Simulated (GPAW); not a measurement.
# SiGe (P6_3mc) in GPAW: convergence with plane-wave cutoff (eV)

Aim: find how far plane-wave cutoff (eV) must go before the results for SiGe settle, at PBE. This setting moves, with any that are tied to it; all else stays.

Program: GPAW 26.7.0. These are calculated values, not measurements. Logs are shortened: lines on timing, memory, paths and dates and some standing lists are left out, and cuts for length are marked. The log counts tension as positive stress, the text compression.

**1. Starting point**

It takes space group P6_3mc (No. 186, hexagonal). The conventional cell has a = 3.904 Å, b = 3.904 Å, c = 6.451 Å, α = 90.00°, β = 90.00°, γ = 120.00°. Around Ge (site symmetry 3m) lie 4 Si at 2.40 to 2.41 Å. Si (site symmetry 3m) is surrounded by 4 Ge at 2.40 to 2.41 Å.

The cell comes from a database or a generator and needn't be the stable form of this composition.

**2. With plane-wave cutoff (eV) 200**

run.py reads:

```python
from ase.dft.bandgap import bandgap
from ase.io import read, write
from ase.units import GPa
from gpaw import GPAW, PW

atoms = read('POSCAR')

calc = GPAW(mode=PW(200),
            xc='PBE',
            kpts={'size': (6, 6, 3), 'gamma': True},
            occupations={'name': 'fermi-dirac', 'width': 0.05},
            nbands=18,
            convergence={'density': 1e-05, 'energy': 1e-05},
            maxiter=100,
            txt='gpaw.txt')
atoms.calc = calc
energy = atoms.get_potential_energy()
forces = atoms.get_forces()
stress = atoms.get_stress()
calc.write('gs.gpw')
write('result.traj', atoms)
print(f'Energy: {energy:.6f} eV')
print('Forces (eV/A):')
print(forces.round(4))
print('Stress (GPa):', (stress / GPa).round(3))
print('Fermi level:', round(calc.get_fermi_level(), 4), 'eV')
print(f'Gap: {bandgap(calc)[0]:.4f} eV, direct: {bandgap(calc, direct=True)[0]:.4f} eV')
```

POSCAR reads:

```
SiGe
1.0
    3.9044512986      0.0000000000      0.0000000000
   -1.9522256493      3.3813540124      0.0000000000
    0.0000000000      0.0000000000      6.4507830000
Ge Si
2 2
Direct
    0.3333333333      0.6666666667      0.0003920000
    0.6666666667      0.3333333333      0.5003920000
    0.3333333333      0.6666666667      0.3746070000
    0.6666666667      0.3333333333      0.8746070000
```

Potentials or basis: GPAW PAW data sets (gpaw-data 1.2.1), pw.

Run with:

```console
$ OMP_NUM_THREADS=1 python run.py
```

Run time: 4.2 s. Hardware: 1 thread of Arm Neoverse V2, shared host; peak memory 0.13 GiB.

What came out:

* Free energy: -19.5356 eV
* Pressure: 3.0 GPa
* Largest force: 0.021 eV/Å
* Band gap on the k mesh: 0.44 eV, indirect (least direct gap 0.47 eV)

**3. With plane-wave cutoff (eV) 250**

Changes to run.py since step 2:

```diff
@@ -7,3 +7,3 @@
 
-calc = GPAW(mode=PW(200),
+calc = GPAW(mode=PW(250),
             xc='PBE',
```

POSCAR is that of step 2.

Potentials or basis: GPAW PAW data sets (gpaw-data 1.2.1), pw.

Run with:

```console
$ OMP_NUM_THREADS=1 python run.py
```

It took 5 s on 1 thread of Arm Neoverse V2, shared host; peak memory 0.13 GiB.

Results:

| Property | Result |
| --- | --- |
| Free energy | -19.5608 eV |
| Pressure | 2.9 GPa |
| Largest force | 0.021 eV/Å |
| Band gap on the k mesh | 0.44 eV, indirect (least direct gap 0.47 eV) |

**4. With plane-wave cutoff (eV) 300**

Changes to run.py since step 3:

```diff
@@ -7,3 +7,3 @@
 
-calc = GPAW(mode=PW(250),
+calc = GPAW(mode=PW(300),
             xc='PBE',
```

POSCAR is that of step 3.

Run with:

```console
$ OMP_NUM_THREADS=1 python run.py
```

It took 5.7 s on 1 thread of Arm Neoverse V2, shared host; peak memory 0.13 GiB.

What came out:

| Quantity | Value |
| --- | --- |
| Free energy | -19.5727 eV |
| Pressure | 3.0 GPa |
| Largest force | 0.022 eV/Å |
| Band gap on the k mesh | 0.44 eV, indirect (least direct gap 0.47 eV) |

**5. With plane-wave cutoff (eV) 350**

Changes to run.py since step 4:

```diff
@@ -7,3 +7,3 @@
 
-calc = GPAW(mode=PW(300),
+calc = GPAW(mode=PW(350),
             xc='PBE',
```

POSCAR is that of step 4.

Run with:

```console
$ OMP_NUM_THREADS=1 python run.py
```

Run time: 7.6 s. Hardware: 1 thread of Arm Neoverse V2, shared host; peak memory 0.14 GiB.

What came out:

| Property | Result |
| --- | --- |
| Free energy | -19.5737 eV |
| Pressure | 3.0 GPa |
| Largest force | 0.021 eV/Å |
| Band gap on the k mesh | 0.44 eV, indirect (least direct gap 0.47 eV) |

**6. With plane-wave cutoff (eV) 400**

Changes to run.py since step 5:

```diff
@@ -7,3 +7,3 @@
 
-calc = GPAW(mode=PW(350),
+calc = GPAW(mode=PW(400),
             xc='PBE',
```

POSCAR is that of step 5.

Potentials or basis: GPAW PAW data sets (gpaw-data 1.2.1), pw.

Run with:

```console
$ OMP_NUM_THREADS=1 python run.py
```

Run time: 7.8 s. Hardware: 1 thread of Arm Neoverse V2, shared host; peak memory 0.15 GiB.

What came out:

```
Free energy            : -19.5760 eV
Pressure               : 2.9 GPa
Largest force          : 0.021 eV/Å
Band gap on the k mesh : 0.44 eV, indirect (least direct gap 0.47 eV)
```

**7. With plane-wave cutoff (eV) 500**

Changes to run.py since step 6:

```diff
@@ -7,3 +7,3 @@
 
-calc = GPAW(mode=PW(400),
+calc = GPAW(mode=PW(500),
             xc='PBE',
```

POSCAR is that of step 6.

Run with:

```console
$ OMP_NUM_THREADS=1 python run.py
```

Run time: 13 s. Hardware: 1 thread of Arm Neoverse V2, shared host; peak memory 0.16 GiB.

Results (log left out):

```yaml
Free_energy: -19.5806 eV
Pressure: 2.9 GPa
Largest_force: 0.021 eV/Å
Band_gap_on_the_k_mesh: 0.44 eV, indirect (least direct gap 0.47 eV)
```

**8. With plane-wave cutoff (eV) 600**

Changes to run.py since step 7:

```diff
@@ -7,3 +7,3 @@
 
-calc = GPAW(mode=PW(500),
+calc = GPAW(mode=PW(600),
             xc='PBE',
```

POSCAR is that of step 7.

Run with:

```console
$ OMP_NUM_THREADS=1 python run.py
```

It took 16 s on 1 thread of Arm Neoverse V2, shared host; peak memory 0.18 GiB.

Results (log left out):

```
Free energy            : -19.5831 eV
Pressure               : 2.9 GPa
Largest force          : 0.021 eV/Å
Band gap on the k mesh : 0.44 eV, indirect (least direct gap 0.47 eV)
```

**9. With plane-wave cutoff (eV) 800**

Changes to run.py since step 8:

```diff
@@ -7,3 +7,3 @@
 
-calc = GPAW(mode=PW(600),
+calc = GPAW(mode=PW(800),
             xc='PBE',
```

POSCAR is that of step 8.

Potentials or basis: GPAW PAW data sets (gpaw-data 1.2.1), pw.

Run with:

```console
$ OMP_NUM_THREADS=1 python run.py
```

It took 23 s on 1 thread of Arm Neoverse V2, shared host; peak memory 0.21 GiB.

It converged, with:

```
Free energy            : -19.5867 eV
Pressure               : 2.9 GPa
Largest force          : 0.021 eV/Å
Band gap on the k mesh : 0.44 eV, indirect (least direct gap 0.47 eV)
```

**10. With plane-wave cutoff (eV) 1000**

Changes to run.py since step 9:

```diff
@@ -7,3 +7,3 @@
 
-calc = GPAW(mode=PW(800),
+calc = GPAW(mode=PW(1000),
             xc='PBE',
```

POSCAR is that of step 9.

Potentials or basis: GPAW PAW data sets (gpaw-data 1.2.1), pw.

Run with:

```console
$ OMP_NUM_THREADS=1 python run.py
```

gpaw.txt:

```text
__  _  _
 | _ |_)|_||  |
 |__||  | ||/\| - 26.7.0

Input parameters:
  mode=PW(ecut=1000.0),
  convergence={'density': 1e-05, 'energy': 1e-05},
  kpts=MonkhorstPack(size=(6, 6, 3), gamma=True),
  maxiter=100,
  nbands=18,
  occupations=Occupations(name='fermi-dirac', width=0.05),
  xc=XC(name='PBE')

Diagonalizing LCAO Hamiltonian
Converting LCAO to pw mode

            Si

            Ge
        Si

        Ge

Atoms  # Å, Bohr magnetons
|   | symbol |         x |        y |        z |    initial magnetic moments |
|---|--------|-----------|----------|----------|-----------------------------|
| 0 |     Ge | -0.000000 | 2.254236 | 0.002529 | ( 0.0000,  0.0000,  0.0000) |
| 1 |     Ge |  1.952226 | 1.127118 | 3.227920 | ( 0.0000,  0.0000,  0.0000) |
| 2 |     Si | -0.000000 | 2.254236 | 2.416508 | ( 0.0000,  0.0000,  0.0000) |
| 3 |     Si |  1.952226 | 1.127118 | 5.641900 | ( 0.0000,  0.0000,  0.0000) |

Unit cell  # Å
| periodic |         x |        y |        z |  lengths |     angles |
|----------|-----------|----------|----------|----------|------------|
|      yes |  3.904451 | 0.000000 | 0.000000 | 3.904451 |  90.000000 |
|      yes | -1.952226 | 3.381354 | 0.000000 | 3.904451 |  90.000000 |
|      yes |  0.000000 | 0.000000 | 6.450783 | 6.450783 | 120.000000 |

Number of symmetries: 6
Symmetry operations  # r_c * U_cc + t_c -> r_c
|   | kind |            matrix            |
|---|------|------------------------------|
| 0 |  σ   |  1, 1, 0,  0,-1, 0,  0, 0, 1 |
| 1 |  E   |  1, 0, 0,  0, 1, 0,  0, 0, 1 |
| 2 |  C3  |  0, 1, 0, -1,-1, 0,  0, 0, 1 |
| 3 |  σ   |  0,-1, 0, -1, 0, 0,  0, 0, 1 |
| 4 |  σ   | -1, 0, 0,  1, 1, 0,  0, 0, 1 |
| 5 |  C3  | -1,-1, 0,  1, 0, 0,  0, 0, 1 |

BZ-sampling:
  Number of BZ points: 108
  Number of IBZ points: 17

  Monkhorst-Pack size: [6, 6, 3]
  Monkhorst-Pack shift: [0.08333333333333333, 0.08333333333333333, 0.0]

K-points  # in reciprocal-cell coordinates
|     |                                coordinates |     weight |
|-----|--------------------------------------------|------------|
|   0 | (  0.00000000,   0.00000000,   0.00000000) | 0.00925926 |
|   1 | (  0.00000000,   0.00000000,   0.33333333) | 0.01851852 |
|   2 | (  0.16666667,   0.00000000,  -0.33333333) | 0.05555556 |
|   3 | (  0.16666667,   0.00000000,   0.00000000) | 0.05555556 |
|   4 | (  0.16666667,   0.00000000,   0.33333333) | 0.05555556 |
|   5 | (  0.33333333,  -0.16666667,   0.00000000) | 0.05555556 |
|   6 | (  0.33333333,  -0.16666667,   0.33333333) | 0.11111111 |
|   7 | (  0.33333333,   0.00000000,  -0.33333333) | 0.05555556 |
|   8 | (  0.33333333,   0.00000000,   0.00000000) | 0.05555556 |
|   9 | (  0.33333333,   0.00000000,   0.33333333) | 0.05555556 |
| ... |                                            |            |
|  16 | (  0.50000000,   0.50000000,   0.33333333) | 0.05555556 |

Plane wave coefficients: 6138
Cutoff: 1000.0 eV

Spin-components: 1 (collinear spins)
Bands:           18
Projectors:      20
Spin-degeneracy: 2
Datatype:        complex128

Parallelization:
  kpt:    1
  domain: 1
  band:   1

Density:
  Valence electrons: 16.0
  Components: 1
  Grid points: [30 30 48]
  Charge: 0.0  # |e|

Potential:
  Grid points: [30 30 48]

species:
  Ge:
    name:    Germanium
    Z:       32.0
    valence: 4
    core:    28
    charge:  0.0  # [|e|]
    compensation charges:
      type: gauss
      rc: 0.32  # [Å]
      lmax: 2
    cutoffs:
      filter: 1.77  # [Å]
      core: 3.42  # [Å]
    projectors
    | kind |    occ | energy [eV] | rcut [Å] |
    |------|--------|-------------|----------|
    |   4s |  2.000 |     -11.726 |    1.005 |
    |   4p |  2.000 |      -3.896 |    1.005 |
    |    s |        |      15.485 |    1.005 |
    |    p |        |      23.315 |    1.005 |
    |    d |        |       0.000 |    1.005 |

    Using partial waves for Ge as LCAO basis

  Si:
    name:    Silicon
    Z:       14.0
    valence: 4
    core:    10
    charge:  0.0  # [|e|]
    compensation charges:
      type: gauss
      rc: 0.33  # [Å]
      lmax: 2
    cutoffs:
      filter: 1.86  # [Å]
      core: 2.06  # [Å]
    projectors
    | kind |    occ | energy [eV] | rcut [Å] |
    |------|--------|-------------|----------|
    |   3s |  2.000 |     -10.812 |    1.058 |
    |   3p |  2.000 |      -4.081 |    1.058 |
    |    s |        |      16.399 |    1.058 |
    |    p |        |      23.130 |    1.058 |
    |    d |        |       0.000 |    1.058 |

    Using partial waves for Si as LCAO basis

Reference energy: -129967.964205  # eV

eigensolver:
  PPCG
  Converge bands: occupied
  niter=2

density mixing:
  MSR1-Mixer
  Pratt-step length: 0.05
  Maximum mixing coefficient: 0.75
  Old densities: 10
  SVD Regularization: 0.005
  Good broyden scale: 1.0
  Trust region scale: 1.0
  Backstep threshold: 4.0
  History deletion threshold: 6.0
  Fourier metric: weight=20.0, sigma=0.015

occupation numbers:
  Fermi-Dirac:
    width: 0.0500  # eV

poisson solver:
  ecut: 8000.0  # eV

xc functional:
  name: PBE with 2 nearest neighbor stencil

convergence criteria:
- Maximum integral of absolute [dens]ity change: 1e-05 electrons / valence electron
- Maximum [total energy] change in last 3 cyles: 1e-05 eV / valence electron
- Maximum integral of absolute [eigenst]ate change: 4e-08 eV^2 / valence electron
maximum number of iterations: 100

SCF iterations
|iter     | |      energy | eigst |  dens |
|---------|-|-------------|-------|-------|
|iter:   1| |  -19.712973 | -0.23 |       |
|iter:   2| |  -19.701987 | -2.53 | -0.85 |
|iter:   3| |  -19.588098 | -2.34 | -0.88 |
|iter:   4| |  -19.587415 | -3.27 | -1.48 |
|iter:   5| |  -19.587694 | -4.90 | -2.37 |
|iter:   6| |  -19.587731 | -6.15 | -3.02 |
|iter:   7| |  -19.587735c| -7.07 | -3.55 |
|iter:   8| |  -19.587735c| -7.85c| -4.04 |
|iter:   9| |  -19.587735c| -7.84c| -4.57 |
|iter:  10| |  -19.587735c| -8.56c| -5.16c|

Converged in 10 steps
Energy contributions relative to reference atoms: (reference = -129967.964205)

Energy contributions:
  Kinetic:          42.443833
  Coulomb:         -37.498438
  Zero:             -0.013433
  External:          0.000000
  Xc:              -24.519475
  Entropy:          -0.000444
  Spinorbit:         0.000000
  ----------------------------
  Free energy:     -19.587957
  Extrapolated:    -19.587735

dipole moment: (0.000117, 0.000206, -17.532333)  # |e|*Ang

Fermi level: 6.091
Eigenvalues  # (at kpt = [0.000, 0.000, 0.000])
| band index |      eig [eV] | occ [0-2] |
|------------|---------------|-----------|
|          0 |        -6.721 |     2.000 |
|          1 |        -4.583 |     2.000 |
|          2 |        -1.557 |     2.000 |
|          3 |         4.322 |     2.000 |
|          4 |         4.322 |     2.000 |
|          5 |         5.590 |     2.000 |
[... 8 lines left out ...]
|         14 |        10.195 |     0.000 |
|         15 |        12.454 |     0.000 |
|        ... |               |           |
|         17 |        12.577 |     0.000 |

Gap: 0.440 eV
Transition (v -> c):
  (s=0, k=0, n=7, [0.00, 0.00, 0.00]) -> (s=0, k=15, n=8, [0.50, 0.50, 0.00])
Direct/indirect transitions are different
Direct gap: 0.471 eV
Transition at: (s=0, k=0, n=7, [0.00, 0.00, 0.00])

Forces  # eV/Ang
|        x |       y |        z |
|----------|---------|----------|
| -0.00000 | 0.00000 |  0.02128 |  # Ge   0
|  0.00000 | 0.00000 |  0.02129 |  # Ge   1
| -0.00000 | 0.00000 | -0.02130 |  # Si   2
|  0.00000 | 0.00000 | -0.02133 |  # Si   3

Stress tensor  # eV/Ang^3
|         x |         y |         z |
|-----------|-----------|-----------|
| -0.018994 |  0.000000 | -0.000000 |
|  0.000000 | -0.018994 |  0.000000 |
| -0.000000 |  0.000000 | -0.017311 |

# Writing to gs.gpw (mode='')
```

It took 28 s on 1 thread of Arm Neoverse V2, shared host; peak memory 0.24 GiB.

What came out:

| Quantity | Value |
| --- | --- |
| Free energy | -19.5880 eV |
| Pressure | 3.0 GPa |
| Largest force | 0.021 eV/Å |
| Band gap on the k mesh | 0.44 eV, indirect (least direct gap 0.47 eV) |

**11. Summary**

```csv
plane-wave cutoff (eV),"energy less the tightest run, at zero smearing (meV/atom)",pressure (GPa),SCF cycles,CPU time (s),peak memory (GiB)
200,13.10,2.96,10,4.2,0.13
250,6.80,2.87,10,5,0.13
300,3.82,2.97,10,5.7,0.13
350,3.57,2.97,10,7.6,0.14
400,2.99,2.94,10,7.8,0.15
500,1.85,2.95,10,13,0.16
600,1.22,2.94,10,16,0.18
800,0.33,2.95,10,23,0.21
1000,0.00,2.95,10,28,0.24
```

Against the tightest run, the energy stays within 1 meV/atom from 800 on; the pressure stays within 0.1 GPa from 200 on. The tightest run that finished is the yardstick and may itself not be fully converged.

Caveats: an odd mesh through Γ misses points on the zone boundary, where band edges often lie.
